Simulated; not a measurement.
**BaLaMgRuO6 (I-4): the equilibrium volume**

At what volume is BaLaMgRuO6 (I-4) free of pressure?

Computed with an electronic-structure code (DFT PBE, scalar-relativistic, plane waves, PAW, unless a step's input says otherwise).

### 1 The system as given

Symmetry: I-4, No. 82, tetragonal system. The conventional cell has a = 5.684 Å, b = 5.684 Å, c = 8.177 Å, α = 90.00°, β = 90.00°, γ = 90.00°. Ba (site symmetry -4) is surrounded by 12 O at 2.73 to 3.05 Å. La (site symmetry -4) has 8 O at 2.51 to 2.84 Å in its first shell of neighbours. Mg (site symmetry -4) has 6 O at 2.10 Å in its first shell of neighbours. Around O (site symmetry 2) lie 1 Ru at 1.99 Å and 1 Mg at 2.10 Å and 2 Ba at 2.84 Å and 2 La at 2.84 Å. O (site symmetry 1) has 1 Ru at 2.00 Å and 1 Mg at 2.10 Å and 1 La at 2.51 Å and 1 Ba at 2.73 Å in its first shell of neighbours. Ru (site symmetry -4) has 6 O at 1.99 to 2.00 Å in its first shell of neighbours.

Structure file:

```xyz
10
Lattice="-2.8418 2.8418 4.0885 2.8418 -2.8418 4.0885 2.8418 2.8418 -4.0885" Properties=species:S:1:pos:R:3 pbc="T T T"
Ba    0.0000    0.0000    0.0000
La    0.0000    0.0000    4.0885
Mg    2.8418    0.0000    2.0442
O     0.0000    2.8418    4.0343
O     1.6463    1.7228    1.9021
O     3.9608    1.6463   -1.9021
O     0.0000    2.8418    0.0541
O    -1.1190    1.1955    2.1864
O     1.1955    1.1190    5.9905
Ru    0.0000    2.8418    2.0442
```

The moments start at Ru 3.00 μB.

### 2 The first run (PBE, 4×4×4 mesh)

Input file input.yaml:

```yaml
crystal:
  lattice:
    - [-2.84178596, 2.84178596, 4.08845804]
    - [2.84178596, -2.84178596, 4.08845804]
    - [2.84178596, 2.84178596, -4.08845804]
  atoms:
    - { symbol: Ba, position: [0.0, 0.0, 0.0] }
    - { symbol: La, position: [0.5, 0.5, 0.0] }
    - { symbol: Mg, position: [0.25, 0.75, 0.5] }
    - { symbol: O, position: [0.993381, 0.493381, 0.5] }
    - { symbol: O, position: [0.535731, 0.522273, 0.592774] }
    - { symbol: O, position: [0.057043, 0.464269, 0.986542] }
    - { symbol: O, position: [0.506619, 0.006619, 0.5] }
    - { symbol: O, position: [0.477727, 0.070501, 0.013458] }
    - { symbol: O, position: [0.929499, 0.942957, 0.407226] }
    - { symbol: Ru, position: [0.75, 0.25, 0.5], spin: 3.0 }
basis:
  ecutwfc: 420
kpoints:
  mp_grid: { grid: [4, 4, 4] }
hamiltonian:
  xc: pbe
scf:
  occupations: { method: gaussian, width: 0.1 }
  lower_state_search: "off"
output:
  forces: true
  stress: true
  eigenvalues: true
  populations: true
magnetization:
  spin_polarized: true
```

The run is started by

```bash
> dft run input.yaml --threads 8 --pin off --max-ram 14336MiB --backend cpu --events-out ev --progress --plain --runs-dir out
```

Standard output:

```text
Warning: RAYON_NUM_THREADS=8 ignored (pool sized by the plan → 8); use --threads N
La: projections on atomic orbitals take those of the free atom [Kr 4d10] 4f0 5s2 5p6 5d1 6s2, of charge +0.00 (hamiltonian.pseudopotentials.projection_atoms); the dataset's partial waves leave at most 1.9e-5 of an orbital's norm unspanned inside its sphere
Engine: dft, x86_64-unknown-linux-gnu
Pseudopotentials: kind: paw
Pseudopotential: Ba, paw, valence charge 10, recommended cutoff 420 eV (normal), Ba.paw
Pseudopotential: La, paw, valence charge 11, recommended cutoff 420 eV (normal), La.paw
Pseudopotential: Mg, paw, valence charge 10, recommended cutoff 420 eV (normal), Mg.paw
Pseudopotential: O, paw, valence charge 6, recommended cutoff 420 eV (normal), O.paw
Pseudopotential: Ru, paw, valence charge 16, recommended cutoff 420 eV (normal), Ru.paw
Functional definition: PBE
  parameter kappa = 0.804
  parameter beta = 0.06672455060314922
  exchange = pbe_x(kappa = kappa, mu = beta*pi^2/3)
  correlation = pbe_c(beta = beta)
Crystal: 10 atoms, lattice volume = 132.069 Å³
Basis set: ecut = 420 eV, 2653 PW (Γ), exchange–correlation on 80×80×80 points (8 copies of the dense FFT grid, shifted against one another)
Bands: 53, of which v1, the nominal top of the filled ones, is band 42 counted from 1 (41 counted from 0)
Symmetry: 4 space group operations
Space group: I-4 (ITA 82), of the structure as read, at distance tolerance 5.1e-5 Å
Magnetic group: BNS 82.39 (UNI 699), of the structure as read, at distance tolerance 5.1e-5 Å
k-points: 14 of 64 (time reversal used)
Non-local potential: Ba, projectors of the file, l = 0: 3, l = 1: 2, l = 2: 2, l = 3: 2
Non-local potential: La, projectors of the file, l = 0: 3, l = 1: 2, l = 2: 2, l = 3: 3
Non-local potential: Mg, projectors of the file, l = 0: 3, l = 1: 2, l = 2: 1
Non-local potential: O, projectors of the file, l = 0: 2, l = 1: 2, l = 2: 1
Non-local potential: Ru, projectors of the file, l = 0: 3, l = 1: 2, l = 2: 2, l = 3: 1
PAW form: soft (Blöchl's): semilocal exchange-correlation on the pseudo side does not see the compensation charge
PAW one-centre angular grid: Ba, 194 points (default); XC on 64 Gauss nodes
PAW one-centre angular grid: La, 590 points (default); XC on 64 Gauss nodes
PAW one-centre angular grid: Mg, 110 points (default); XC on 64 Gauss nodes
PAW one-centre angular grid: O, 110 points (default); XC on 64 Gauss nodes
PAW one-centre angular grid: Ru, 590 points (default); XC on 64 Gauss nodes
Initial density: superposition of atomic densities (chi_scale 0.1, normalization cell, long waves kept (reshape's long-wave potential 0.00 eV rms))
Starting moments: Σ|m| = 3 μB on 1 of 10 sites
Initial wavefunctions: pseudopotential atomic-orbital guess
Functional: x = pbe(κ = 0.804, μ = 0.2195149727645171), c = pbe(β = 0.06672455060314922)
SCF iter   1: F=—  HF=-23424.664515 eV  |F-HF|=—  |Δ(HF+E_count)|=         —  Δρ=1.68e-1 (↑1.68e-1 ↓9.49e-2)  dr2=1.81e2  dr2_m=2.51e0  M=0.471 μB ∫|m|=1.128 μB  β_m=0.30  ethr=3.10e-3  ⟨swp⟩=8.3  Hψ=6140  notcnv=0
preconditioner: auto → Kerker (q_TF=auto, 2.525 Å⁻¹)  [metal: Δε(μ)=0.002 eV  Ē_g=10.418 eV  σ=0.100 eV  W_gap=0.01  n_scr=26 (ndim 8)  ℏωp=25.6 eV  f_vac=0.000  D(μ)=43.78/eV (n_scr^D=1022)]
spin=Collinear: Kerker preconditioning applied to the charge; magnetization (m = ρ↑ − ρ↓) channel mixes plain (no charge-response kernel on spin).
SCF iter   2: F=—  HF=-23417.040195 eV  |F-HF|=—  |Δ(HF+E_count)|=    7.62e0  Δρ=4.43e-2 (↑4.43e-2 ↓2.85e-2)  dr2=5.22e0  dr2_m=3.98e-1  M=3.000 μB ∫|m|=3.109 μB  β_m=0.30  ethr=3.10e-3  ⟨swp⟩=8.0  Hψ=4812  notcnv=0  defer=53
preconditioner: auto → Resta (q_TF=auto, 2.525 Å⁻¹)  ε∞=5.2  [insulator: Δε(μ)=0.382 eV  Ē_g=12.454 eV  σ=0.100 eV  W_gap=0.99  n_scr=26 (ndim 8)  ℏωp=25.6 eV  f_vac=0.000  D(μ)=0.01/eV (n_scr^D=0)  ε∞_Penn≈5.2]
spin=Collinear: Resta preconditioning applied to the charge; magnetization (m = ρ↑ − ρ↓) channel mixes plain (no charge-response kernel on spin).
SCF iter   3: F=—  HF=-23416.232274 eV  |F-HF|=—  |Δ(HF+E_count)|=   8.08e-1  Δρ=3.22e-2 (↑3.22e-2 ↓2.27e-2)  dr2=2.59e0  dr2_m=2.37e-1  M=3.000 μB ∫|m|=3.096 μB  β_m=0.30  ethr=3.10e-3  ⟨swp⟩=4.2  Hψ=2200  notcnv=0  defer=164
Mixer restart at iter 3: flushing history
spin-set hold released at iteration 3 (the charge has settled, or the pull on large starting moments outlasts its swing): the magnetisation degrees of freedom join the quasi-Newton model from the next iteration; the mixer history was flushed
SCF iter   4: F=—  HF=-23415.828908 eV  |F-HF|=—  |Δ(HF+E_count)|=   4.03e-1  Δρ=2.33e-2 (↑2.33e-2 ↓1.67e-2)  dr2=1.36e0  dr2_m=1.39e-1  M=3.000 μB ∫|m|=3.088 μB  β_m=0.65  ethr=3.10e-3  ⟨swp⟩=4.1  Hψ=2122  notcnv=0  defer=163
SCF iter   5: F=—  HF=-23415.470430 eV  |F-HF|=—  |Δ(HF+E_count)|=   3.58e-1  Δρ=3.68e-3 (↑3.18e-3 ↓3.68e-3)  dr2=4.41e-2  dr2_m=6.85e-3  M=3.000 μB ∫|m|=3.082 μB  β_m=0.82  ethr=1.64e-3  ⟨swp⟩=7.4  Hψ=5030  notcnv=0  defer=69
SCF iter   6: F=—  HF=-23415.475359 eV  |F-HF|=—  |Δ(HF+E_count)|=   4.93e-3  Δρ=3.00e-3 (↑3.00e-3 ↓2.10e-3)  dr2=3.04e-2  dr2_m=6.10e-4  M=3.000 μB ∫|m|=3.081 μB  β_m=0.70  ethr=5.31e-5  ⟨swp⟩=4.6  Hψ=3371  notcnv=0  defer=84
SCF iter   7: F=—  HF=-23415.469609 eV  |F-HF|=—  |Δ(HF+E_count)|=   5.75e-3  Δρ=1.10e-3 (↑5.83e-4 ↓1.10e-3)  dr2=5.46e-3  dr2_m=1.79e-4  M=3.000 μB ∫|m|=3.080 μB  β_m=0.65  ethr=3.66e-5  ⟨swp⟩=2.7  Hψ=2708  notcnv=0  defer=83
SCF iter   8: F=—  HF=-23415.468936 eV  |F-HF|=—  |Δ(HF+E_count)|=   6.73e-4  Δρ=4.15e-4 (↑4.15e-4 ↓4.03e-4)  dr2=8.52e-4  dr2_m=1.73e-5  M=3.000 μB ∫|m|=3.081 μB  β_m=0.69  ethr=6.57e-6  ⟨swp⟩=2.9  Hψ=2563  notcnv=0  defer=82
SCF iter   9: F=—  HF=-23415.468895 eV  |F-HF|=—  |Δ(HF+E_count)|=   4.05e-5  Δρ=1.45e-4 (↑1.31e-4 ↓1.45e-4)  dr2=1.08e-4  dr2_m=3.29e-6  M=3.000 μB ∫|m|=3.080 μB  β_m=0.76  ethr=1.03e-6  ⟨swp⟩=2.1  Hψ=2233  notcnv=0  defer=82
SCF iter  10: F=—  HF=-23415.468912 eV  |F-HF|=—  |Δ(HF+E_count)|=   1.64e-5  Δρ=1.52e-4 (↑1.06e-4 ↓1.52e-4)  dr2=7.90e-5  dr2_m=1.26e-6  M=3.000 μB ∫|m|=3.080 μB  β_m=0.60  ethr=1.31e-7  ⟨swp⟩=2.0  Hψ=2346  notcnv=0  defer=82
SCF iter  11: F=—  HF=-23415.468861 eV  |F-HF|=—  |Δ(HF+E_count)|=   5.07e-5  Δρ=2.29e-5 (↑2.08e-5 ↓2.29e-5)  dr2=1.78e-6  dr2_m=1.83e-7  M=3.000 μB ∫|m|=3.080 μB  β_m=0.80  ethr=9.52e-8  ⟨swp⟩=2.0  Hψ=2012  notcnv=0  defer=82
SCF iter  12: F=-23415.468862 eV  HF=-23415.468862 eV  |F-HF|=1.07e-8  |Δ(HF+E_count)|=   7.94e-7  Δρ=4.02e-6 (↑4.02e-6 ↓3.76e-6)  dr2=5.90e-8  dr2_m=6.07e-9  M=3.000 μB ∫|m|=3.080 μB  ethr=1.20e-10  ⟨swp⟩=12.5  Hψ=8866  notcnv=0
SCF 1 converged in 12 iterations: F = -23415.468862 eV  dr2 = 5.90e-8
SCF converged after 12 iterations
Magnetization: 2.9997 μB (42.9998 up, 40.0002 down)
Absolute magnetization: 3.0844 μB (∫|ρ↑−ρ↓|, with the PAW one-centre terms)
Spin contamination: 0.0086 ħ² per cell (⟨S²⟩ above its minimum at these occupations)
Per-site moments (μB) at R_I (Å): [(0.012361320847041342, 1.12678620357036), (0.0177024883903545, 1.0353059232648523), (0.00032357219543607834, 0.8655702113575772), (0.14621290118112545, 0.820918730142423), (0.13274718525568288, 0.8232095215107773), (0.13274718525568271, 0.8232095215107773), (0.14621290118112534, 0.820918730142423), (0.13274718525568288, 0.823209521510777), (0.13274718525568283, 0.8232095215107769), (1.496223988167516, 0.820918730142423)]
Free energy (F): -23415.468862 eV
Harris-Foulkes:  -23415.468862 eV  (|F-HF|=1.07e-8)
Internal energy: -23415.468788 eV  (E = F + TS)
E sigma→0 (E₀):  -23415.468825 eV
Entropy (-TS):   -0.000074 eV (-0.007 meV/atom)
Fermi energy:    10.963642 eV
--- Per-component energies (eV) ---
  E_band       = -493.864004
  E_kinetic    = 1994.050603
  E_local      = -5996.389089  (includes V_loc(G=0)·N_el)
  E_nonlocal   = 877.960865
  E_hartree    = 2158.334494
  E_xc         = -971.077230
  E_vxc        = -1126.503640  (∫ρ·V_xc dr)
  E_paw        = -15341.581817  (= ΣΔE_a)
  E_vpaw       = -559.671472  (= ΣTr[D̂ρ^β])
  E_aug_tail   = 0.014561  (compensation charges beyond the density's cutoff)
  E_ewald      = -6136.781174
  E_smearing   = -0.000074  (= −TS)
  E_closure    = 0.000000  (closes the sum)
  Σ components = -23415.468862   (vs F -23415.468862, Δ=0.00e0)
--- Forces (eV/Å), atoms counted from 1 ---
  atom   1  Ba     0.00000000     0.00000000    -0.00000000
  atom   2  La    -0.00000000    -0.00000000     0.00000000
  atom   3  Mg     0.00000000     0.00000000    -0.00000000
  atom   4  O     -0.00000000    -0.00000000    -0.32288081
  atom   5  O     -0.21622109     0.22535622     0.02023894
  atom   6  O     -0.22535622    -0.21622109    -0.02023894
  atom   7  O     -0.00000000     0.00000000     0.32288081
  atom   8  O      0.22535622     0.21622109    -0.02023894
  atom   9  O      0.21622109    -0.22535622     0.02023894
  atom  10  Ru     0.00000000     0.00000000    -0.00000000
  max |Σ_I F_I| component: 1.11e-16 eV/Å
--- Stress (GPa, compression-positive) ---
       -3.164312       0.000000       0.000000
       -0.000000      -3.164312       0.000000
        0.000000       0.000000      -3.347358
  P = ⅓ Tr σ = -3.2253 GPa (-32.253 kbar)
--- Band table (eV; the first three rows and the last of 28) ---
  k-point 0 ↑: bands = ["-64.0603", "-62.8619", "-34.0217", "-34.0217", "-34.0202", "-29.6245", "-29.6219", "-29.6219", "-20.6275", "-14.4689", "-7.1159", "-6.7976", "-6.4272", "-6.4272", "-6.3398", "-6.2320", "-4.2703", "-4.2703", "-3.9415", "-0.1067", "-0.1067", "-0.0265", "5.0274", "5.5660", "5.6225", "6.1042", "6.1042", "6.1492", "7.2431", "7.2431", "7.3007", "8.5167", "8.6520", "8.6520", "9.0425", "9.2530", "9.2530", "9.5325", "9.6632", "9.6632", "10.3056", "10.4266", "10.4266", "13.9067", "14.0224", "14.1863", "14.1863", "14.1969", "14.3094", "14.3324", "14.3707", "14.3947", "14.3947"]
  k-point 1 ↑: bands = ["-64.0603", "-62.8619", "-34.0217", "-34.0217", "-34.0202", "-29.6245", "-29.6219", "-29.6219", "-20.6249", "-14.4584", "-7.2610", "-6.8857", "-6.6791", "-6.3791", "-6.3255", "-6.2548", "-4.1027", "-4.0347", "-3.7933", "0.0833", "0.1016", "0.2148", "4.8723", "5.5810", "5.6493", "5.7580", "5.9957", "6.0751", "7.0823", "7.1254", "7.5844", "7.9426", "8.3958", "8.4893", "8.7717", "8.9431", "9.1793", "9.2274", "9.3301", "9.5927", "10.0808", "10.5366", "10.6299", "13.5540", "14.0776", "14.0853", "14.2080", "14.2137", "14.2694", "14.3013", "14.3088", "14.3787", "15.0411"]
  k-point 2 ↑: bands = ["-64.0603", "-62.8619", "-34.0218", "-34.0217", "-34.0202", "-29.6245", "-29.6219", "-29.6219", "-20.6223", "-14.4467", "-7.4379", "-6.9030", "-6.8969", "-6.4012", "-6.3064", "-6.2360", "-3.9443", "-3.8076", "-3.6577", "0.2933", "0.3082", "0.5133", "4.4594", "5.2518", "5.5626", "5.8084", "5.9434", "6.3637", "6.8956", "6.9582", "7.5137", "7.8170", "7.8689", "8.4766", "8.5624", "8.8005", "8.9601", "8.9885", "9.0411", "9.6277", "9.8271", "10.6323", "10.7248", "13.1116", "14.0313", "14.1132", "14.1782", "14.1970", "14.2309", "14.2525", "14.2842", "14.4126", "15.9047"]
  k-point 13 ↓: bands = ["-62.8621", "-62.5543", "-32.4465", "-32.4433", "-32.4433", "-29.6263", "-29.6217", "-29.6217", "-20.6059", "-14.4372", "-7.3973", "-6.4508", "-6.4508", "-6.4120", "-6.1753", "-5.8715", "-3.9016", "-3.9016", "-3.5584", "0.2148", "0.2148", "0.5948", "4.8335", "5.6300", "6.1512", "6.5885", "6.5885", "6.7318", "7.1524", "7.1524", "7.9128", "8.1035", "8.3085", "8.7231", "8.7231", "9.0007", "9.0007", "9.5422", "9.5422", "9.8015", "11.1336", "12.0151", "12.0151", "13.7896", "14.0556", "14.1665", "14.1724", "14.1724", "14.2127", "14.3184", "14.3184", "14.9286", "15.7985"]
--- Löwdin populations: 10 sites ---
  site symbol       q [e]    m [muB]
     0     Ba      8.2029     0.0125
     1     La     10.1151     0.0562
     2     Mg      8.4054     0.0008
     3      O      6.8778     0.1864
     4      O      6.8489     0.1692
     5      O      6.8489     0.1692
     6      O      6.8778     0.1864
     7      O      6.8489     0.1692
     8      O      6.8489     0.1692
     9     Ru     14.5371     1.8438
  spilling = 0.007085 (of n_electrons = 83.000000)
```

Wall time 4.2 s (8 threads of Intel Xeon 6975P-C (Granite Rapids), shared host); peak memory 0.78 GiB.

Result: volume 13.207 Å³/atom, pressure -3.23 GPa, gap on the mesh 0.36 eV, spin moments in the atoms' spheres O 0.15, 0.13; Ru 1.50 μB.

(Continued in part 2 of 2.)
